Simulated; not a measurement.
# C: rattled cells, part 2 of 2

Aim: for C, see what random moves of the atoms cost.

DFT PBE, scalar-relativistic, plane waves, PAW.

## 10. rms move = 0.302 Å

Input file input.yaml:

```yaml
crystal:
  lattice:
    - [3.5715880741, -0.0007622828, 0.0315219498]
    - [0.0007622828, -3.3948391023, 0.0123641502]
    - [-0.0315219498, 0.0123641502, -3.5905872747]
  atoms:
    - { symbol: C, position: [0.5922226329, 0.0413187955, -0.0670297294] }
    - { symbol: C, position: [0.0516762957, 0.5219464179, 0.0095660515] }
    - { symbol: C, position: [-0.0256483348, 0.0907942463, 0.5027170914] }
    - { symbol: C, position: [0.5245743296, 0.5248482696, 0.4774315112] }
    - { symbol: C, position: [0.6804379631, 0.6912693323, 0.8048338047] }
    - { symbol: C, position: [0.1674406767, 0.2040853997, 0.7772241405] }
    - { symbol: C, position: [0.3000573449, 0.7328149629, 0.2504268962] }
    - { symbol: C, position: [0.709239092, 0.1929225758, 0.2448302339] }
basis:
  ecutwfc: 420
kpoints:
  mp_grid: { grid: [6, 6, 6] }
hamiltonian:
  xc: pbe
scf:
  occupations: { method: gaussian, width: 0.05 }
output:
  forces: true
  stress: true
  eigenvalues: true
```

The run is started by

```console
$ dft run input.yaml --threads 2 --pin off --max-ram 5120MiB --backend cpu --events-out ev --progress --plain --runs-dir out
```

Standard output (excerpt; [...] marks lines left out):

```text
Warning: RAYON_NUM_THREADS=2 ignored (pool sized by the plan → 2); use --threads N
[...]
Pseudopotentials: kind: paw
Pseudopotential: C, paw, valence charge 4, recommended cutoff 420 eV (normal), C.paw
Functional definition: PBE
[...]
Crystal: 8 atoms, lattice volume = 43.532 Å³
Basis set: ecut = 420 eV, 849 PW (Γ), exchange–correlation on 48×48×50 points (8 copies of the dense FFT grid, shifted against one another)
Bands: 24, of which v1, the nominal top of the filled ones, is band 16 counted from 1 (15 counted from 0)
Symmetry: 1 space group operations
Space group: P1 (ITA 1), of the structure as read, at distance tolerance 3.5e-5 Å
k-points: 112 of 216 (time reversal used)
[...]
SCF iter   1: F=—  HF=-1993.108166 eV  |F-HF|=—  |Δ(HF+E_count)|=         —  Δρ=1.45e-2  dr2=7.17e-2  ethr=1.77e-3  ⟨swp⟩=6.2  Hψ=13873  notcnv=0  defer=13
[...]
SCF iter   7: F=-1993.098199 eV  HF=-1993.098199 eV  |F-HF|=7.78e-10  |Δ(HF+E_count)|=  4.71e-10  Δρ=1.02e-5  dr2=3.74e-8  ethr=3.13e-10  ⟨swp⟩=10.0  Hψ=12069  notcnv=0
[...]
SCF converged after 7 iterations
Free energy (F): -1993.098199 eV
[...]
E sigma→0 (E₀):  -1993.097055 eV
Entropy (-TS):   -0.002289 eV (-0.286 meV/atom)
Fermi energy:    15.562462 eV
[...]
--- Forces (eV/Å), atoms counted from 1 ---
  atom   1  C    -10.71662903     1.66062027     2.21283552
  atom   2  C     -3.85746401     0.82992183     1.66546283
  atom   3  C      1.59126309     8.23417467     5.49323190
  atom   4  C      0.84846960     2.18980109     0.04119203
  atom   5  C      6.85045006     2.39117635     2.57893736
  atom   6  C      8.08533454    -4.56705433    -4.36109458
  atom   7  C     -5.50731038    -2.79872425    -0.21271631
  atom   8  C      2.70592564    -7.94013530    -7.41787212
[...]
--- Stress (GPa, compression-positive) ---
       62.377368     -24.014743      11.399165
      -24.014743     111.637267     -17.802911
       11.399162     -17.802916      86.224143
  P = ⅓ Tr σ = 86.7463 GPa (867.463 kbar)
--- Band table (eV; the first three rows and the last of 112) ---
[... band rows left out ...]
[...]
```

Wall time 9.4 s (2 threads of Intel Xeon at 2.50GHz (Skylake/Cascade Lake), shared host); peak memory 0.41 GiB.

## 11. Variant: mp_grid.grid [5, 5, 5]

input.yaml: that of step 10 with these lines changed.

```diff
@@ -17,3 +17,3 @@
 kpoints:
-  mp_grid: { grid: [6, 6, 6] }
+  mp_grid: { grid: [5, 5, 5] }
 hamiltonian:
@@ -24,3 +24,3 @@
   forces: true
+  eigenvalues: true
   stress: true
-  eigenvalues: true
```

The run is started by

```console
$ dft run input.yaml --threads 2 --pin off --max-ram 5120MiB --backend cpu --events-out ev --progress --plain --runs-dir out
```

Standard output (excerpt; [...] marks lines left out):

```text
Warning: RAYON_NUM_THREADS=2 ignored (pool sized by the plan → 2); use --threads N
[...]
Pseudopotentials: kind: paw
Pseudopotential: C, paw, valence charge 4, recommended cutoff 420 eV (normal), C.paw
Functional definition: PBE
[...]
Crystal: 8 atoms, lattice volume = 43.532 Å³
Basis set: ecut = 420 eV, 849 PW (Γ), exchange–correlation on 48×48×50 points (8 copies of the dense FFT grid, shifted against one another)
Bands: 24, of which v1, the nominal top of the filled ones, is band 16 counted from 1 (15 counted from 0)
Symmetry: 1 space group operations
Space group: P1 (ITA 1), of the structure as read, at distance tolerance 3.5e-5 Å
k-points: 63 of 125 (time reversal used)
[...]
SCF iter   1: F=—  HF=-1993.087801 eV  |F-HF|=—  |Δ(HF+E_count)|=         —  Δρ=1.49e-2  dr2=7.56e-2  ethr=1.77e-3  ⟨swp⟩=6.1  Hψ=7798  notcnv=0  defer=9
[...]
SCF iter   6: F=-1993.076834 eV  HF=-1993.076834 eV  |F-HF|=1.70e-9  |Δ(HF+E_count)|=   6.73e-8  Δρ=3.19e-6  dr2=3.00e-9  ethr=3.13e-10  ⟨swp⟩=8.6  Hψ=7936  notcnv=0
[...]
SCF converged after 6 iterations
Free energy (F): -1993.076834 eV
[...]
E sigma→0 (E₀):  -1993.076187 eV
Entropy (-TS):   -0.001293 eV (-0.162 meV/atom)
Fermi energy:    15.511412 eV
[...]
--- Forces (eV/Å), atoms counted from 1 ---
  atom   1  C    -10.66436339     1.53178086     2.23880870
  atom   2  C     -3.80031223     0.76531370     1.56551978
  atom   3  C      1.62459311     8.27360240     5.37018397
  atom   4  C      0.91316812     2.18544067    -0.04623750
  atom   5  C      6.83353692     2.43222210     2.62117544
  atom   6  C      8.05656878    -4.49855684    -4.31730834
  atom   7  C     -5.56716580    -2.82242710    -0.10213311
  atom   8  C      2.60397158    -7.86740248    -7.32999951
[...]
--- Stress (GPa, compression-positive) ---
       63.079007     -22.785043      11.787493
      -22.785042     110.823176     -18.607338
       11.787494     -18.607340      86.131881
  P = ⅓ Tr σ = 86.6780 GPa (866.780 kbar)
--- Band table (eV; the first three rows and the last of 63) ---
[... band rows left out ...]
[...]
```

Run time: 6.8 s. Hardware: 2 threads of Intel Xeon at 2.50GHz (Skylake/Cascade Lake), shared host; peak memory 0.36 GiB.

```tsv
run	ending	energy change	pressure (GPa)	gap (eV)	force (eV/Å)	cycles	time
step 10	converged	0	86.7	0.00	11.20	7	9.4 s
variant	converged	+2.7 meV/atom	86.7	0.00	11.06	6	6.8 s
```

Changing the k-point mesh moves the energy by +2.7 meV/atom, and the largest force goes from 11.20 to 11.06 eV/Å. The energy is not variational in the mesh, so the sign tells nothing.

## 12. Results of the scan

All points in order; energies are free energies above the reference cell:

```tsv
rms move (Å)	ΔE (meV/atom)	largest force (eV/Å)	shortest distance (Å)	pressure (GPa)	gap on the mesh (eV)
0.000	0.0	0.00	1.55	0.0	4.15
0.125	556.2	11.32	1.29	30.5	0.22
0.188	1297.3	15.54	1.24	69.3	0.00
0.302	1670.6	11.20	1.25	86.7	0.00
0.350	2791.6	40.34	1.04	135.3	0.00
```

Where the gap reads zero, the mesh chosen for the insulator is on the coarse side.

## 13. Results

This closing draws on all 2 parts.

| quantity | value |
| --- | --- |
| costliest cell | 2791.6 meV/atom at an rms move of 0.350 Å |
| step 5, run with symmetry.detect false, ecutrho_ratio 9, mp_grid.grid [4, 4, 4] (against step 4) | +1.0 meV/atom; the largest force goes from 40.34 to 40.46 eV/Å |
| step 7, run with preconditioner kerker_dos (against step 6) | 0.0 meV/atom |
| step 9, run with pseudopotentials.kind nc, pseudopotentials.accuracy standard, ecutwfc left out (against step 8) | converged; the pressure goes from 30.5 to 30.9 GPa; the largest force goes from 11.32 to 11.36 eV/Å |
| step 11, run with mp_grid.grid [5, 5, 5] (against step 10) | +2.7 meV/atom; the largest force goes from 11.20 to 11.06 eV/Å |

**Reading.** The cost runs from 556.2 to 2791.6 meV/atom. Energy over the square of the rms move lies between 18.3 and 36.6 eV/Å² per atom; a harmonic solid under isotropic random moves would keep it roughly constant, while strain and close contacts change it. The gap on the mesh, 4.15 eV at the start, reads zero at rms move = 0.188. 
